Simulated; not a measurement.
# YbNi2 (Fd-3m): cell relaxations under several functionals in Python

The task is cell relaxations under several functionals, for YbNi2 (Fd-3m).

Computed with the Python package of the program. The levels of theory stand in the script.

## 1. The structure

Symmetry: Fd-3m, No. 227, cubic system. The conventional cell has a = 7.099 Å, b = 7.099 Å, c = 7.099 Å, α = 90.00°, β = 90.00°, γ = 90.00°. Yb (site symmetry -43m) is surrounded by 12 Ni at 2.94 Å and 4 Yb at 3.07 Å. Ni (site symmetry -3m) has 6 Ni at 2.51 Å as nearest neighbours.

The script holds or builds the structure itself.

## 2. Script

File lattice_ybni2.py:

```python
"""Relaxed cell of YbNi2 under several functionals."""

import argparse
import warnings

import dft as az
import numpy as np

parser = argparse.ArgumentParser(description="Relaxed cell of YbNi2 under several functionals.")
parser.add_argument("--kmesh", type=int, nargs=3, required=True, help="k-point sampling")
parser.add_argument("--force-tol", type=float, default=0.02, help="force threshold (eV/A)")
args = parser.parse_args()

def edges_and_angles(cell):
    cell = np.asarray(cell)
    a, b, c = np.linalg.norm(cell, axis=1)
    cosines = cell[1] @ cell[2] / (b * c), cell[0] @ cell[2] / (a * c), cell[0] @ cell[1] / (a * b)
    return (a, b, c, *np.degrees(np.arccos(cosines)))


def main() -> None:
    warnings.simplefilter("ignore", az.DeckWarning)

    xtal = (
        az.Lattice.fcc(7.099)
        .space_group(227, origin_choice=1)
        .atom("Yb", [0.0, 0.0, 0.5])
        .atom("Ni", [0.125, 0.125, 0.125])
        .primitive()
        .moments(Ni=2.0)
    )

    model = (
        xtal.calculation()
        .occupations(az.OccupationsMethod.FERMI_DIRAC)
        .spin("collinear")
        .kpoints(mesh=args.kmesh)
        .relax(cell=True, force_tolerance=args.force_tol)
    )

    levels = [("lda", "none"), ("pbesol", "d3bj"), ("r2scan", "none")]
    print("level            a       b       c    alpha   beta  gamma  V/atom  steps")
    for name, dispersion in levels:
        seen = []
        run = model.functional(name, dispersion=dispersion).session().plan()
        done = run.execute(on_event=lambda e: seen.append(e) if e["event"] == "relax_step" else None)
        cell = done.lattice.cell_ang
        label = name if dispersion == "none" else f"{name}+{dispersion}"
        print("{:13s} {:7.4f} {:7.4f} {:7.4f} {:6.2f} {:6.2f} {:6.2f}".format(label, *edges_and_angles(cell)), f"{abs(np.linalg.det(cell)) / len(done.lattice.sites):7.3f} {len(seen):5d}")


if __name__ == "__main__":
    main()
```

## 3. The calls as engine input

The package turns the script's settings into the engine's input (first run):

```yaml
crystal:
  lattice:
    bravais: fcc
    a: 7.099
  space_group: 227
  setting:
    origin_choice: 1
  atoms:
    - { symbol: Yb, position: [0.0, 0.0, 0.5] }
    - { symbol: Ni, position: [0.125, 0.125, 0.125] }
  reduce_to_primitive: true
kpoints:
  mp_grid:
    grid: [7, 7, 7]
hamiltonian:
  xc: lda
  dispersion: none
magnetization:
  spin_polarized: true
  per_species:
    Ni: 2.0
scf:
  occupations:
    method: fermi_dirac
relax:
  f_tol: 0.02
  cell: {}
```

## 4. Running it

On the command line:

```console
$ python lattice_ybni2.py --kmesh 7 7 7
```

The log of the run:

```text
level            a       b       c    alpha   beta  gamma  V/atom  steps
RunWarning: the starting moments were not kept: the SCF closed with an absolute magnetisation of 6.6e-6 μB, where they sum to 8 μB in size (4 sites). That is at most 0.1 of that sum. Measured as dr2_m measures the in/out step, that magnetisation stands 3.8e-11 eV from none, at or under the dr2_threshold of 1.0e-7 eV: it is no larger than a step whose dr2_m would equal this threshold. The system [...]
lda            4.8845  4.8845  4.8845  60.00  60.00  60.00  13.734     4
pbesol+d3bj    4.8839  4.8839  4.8839  60.00  60.00  60.00  13.729     5
r2scan         4.9884  4.9884  4.9884  60.00  60.00  60.00  14.629     4
```

(Warnings from the package without file and line, shortened, repeats left out.)

It took 20 min on 1 thread of Intel Xeon at 2.50GHz (Skylake/Cascade Lake), shared host; peak memory 1 GiB.

## 5. Inputs of later runs

The engine's inputs for the other runs:

Run 2, against run 1:

```diff
@@ -16,2 +16,2 @@
-  xc: lda
-  dispersion: none
+  xc: pbesol
+  dispersion: d3bj
```

Run 3, against run 1:

```diff
@@ -16 +16 @@
-  xc: lda
+  xc: r2scan
```

Lines on the test bed's own set-up are left out of the output.

## 6. The engine's runs

One row for each of the 3 runs:

```csv
run,functional,dispersion,energy (eV/atom),final volume (Å³/atom),pressure (GPa),moment (μB/cell),SCF cycles in all,CPU time (s)
1,lda,none,-8369.5759,13.73,0.02,0.00,64,230
2,pbesol,d3bj,-8429.6939,13.73,0.01,0.00,74,270
3,r2scan,none,-8499.1503,14.63,-0.01,1.02,107,650
```

Energies are free energies F = E - TS of the smeared occupations. Totals hang on method, basis and potentials, so only like runs compare.

## 7. How the relaxation of run 1 went

The steps of the relaxation:

```csv
step,E - E(step 1) (eV/cell),largest force component (eV/Å),pressure (GPa),volume (Å³)
1,0.0000,0.0000,-9.57,89.44
2,-0.2290,0.0000,-0.24,82.57
3,-0.2292,0.0000,0.04,82.40
4,-0.2265,0.0000,0.02,82.40
```

Step 1 is the start. Step 4 repeats the geometry before it on a plane-wave basis chosen anew for that cell, so its energy need not be comparable with the rows above.

Lengths and angles in the start's conventional setting:

|  | before | after | change |
| --- | --- | --- | --- |
| a (Å) | 7.099 | 6.908 | -2.7 % |
| b (Å) | 7.099 | 6.908 | -2.7 % |
| c (Å) | 7.099 | 6.908 | -2.7 % |
| volume (Å³/atom) | 14.91 | 13.73 | -7.9 % |
| shortest distance (Å) | 2.510 | 2.442 | -2.7 % |
| space group (0.01 Å) | Fd-3m | Fd-3m | same |

Forces and stress were held to the start's 48 operations: a distortion of lower symmetry was not tested.

## 8. How the relaxation of run 3 went

Relaxation path:

| step | E - E(step 1) (eV/cell) | largest force component (eV/Å) | pressure (GPa) | volume (Å³) |
| --- | --- | --- | --- | --- |
| 1 | 0.0000 | 0.0000 | -2.17 | 89.44 |
| 2 | -0.0126 | 0.0000 | -0.10 | 87.85 |
| 3 | -0.0127 | 0.0000 | 0.00 | 87.77 |
| 4 | -0.0116 | 0.0000 | -0.01 | 87.77 |

Step 1 is the start. Step 4 repeats the geometry before it on a plane-wave basis chosen anew for that cell, so its energy need not be comparable with the rows above.

Lengths and angles in the start's conventional setting:

|  | before | after | change |
| --- | --- | --- | --- |
| a (Å) | 7.099 | 7.055 | -0.6 % |
| b (Å) | 7.099 | 7.055 | -0.6 % |
| c (Å) | 7.099 | 7.055 | -0.6 % |
| volume (Å³/atom) | 14.91 | 14.63 | -1.9 % |
| shortest distance (Å) | 2.510 | 2.494 | -0.6 % |
| space group (0.01 Å) | Fd-3m | Fd-3m | same |

Forces and stress were held to the start's 48 operations: a distortion of lower symmetry was not tested.

## 9. Summary of results

| quantity | value |
| --- | --- |
| runs compared | 3 |
| relaxed volume | 13.73 (pbesol d3bj) to 14.63 Å³/atom (r2scan) |

From smallest to largest: PBEsol+D3BJ (13.73 Å³ an atom, -7.9 % against the start), LDA (13.73 Å³ an atom, -7.9 % against the start) and r2SCAN (14.63 Å³ an atom, -1.9 % against the start). The spread is 6.6 % in volume. In run 1, the volume shrank by 7.9 % over 2 moves, and the space group stayed Fd-3m. In run 3, over 2 moves the cell shrank by 1.9 % in volume, and the space group stayed Fd-3m. Reading the output:
- Open f shells: without a Hubbard U, without spin-orbit coupling; the state reached hangs on the start and needn't be the lowest.
- Forces vanish by symmetry, so the ions can't move, and the end may be a saddle.
- The mesh is modest for a metal, so energies can be off by several to tens of meV an atom and pressures by half a GPa or more; differences at equal mesh fare better.
- Edges and angles that the script prints are those of the cell as typed, here a primitive one.
- r2SCAN tends to overestimate the moments of itinerant magnets. The starting moments were not kept in at least one run, so it stands on a weaker or other magnetic state than the one typed.
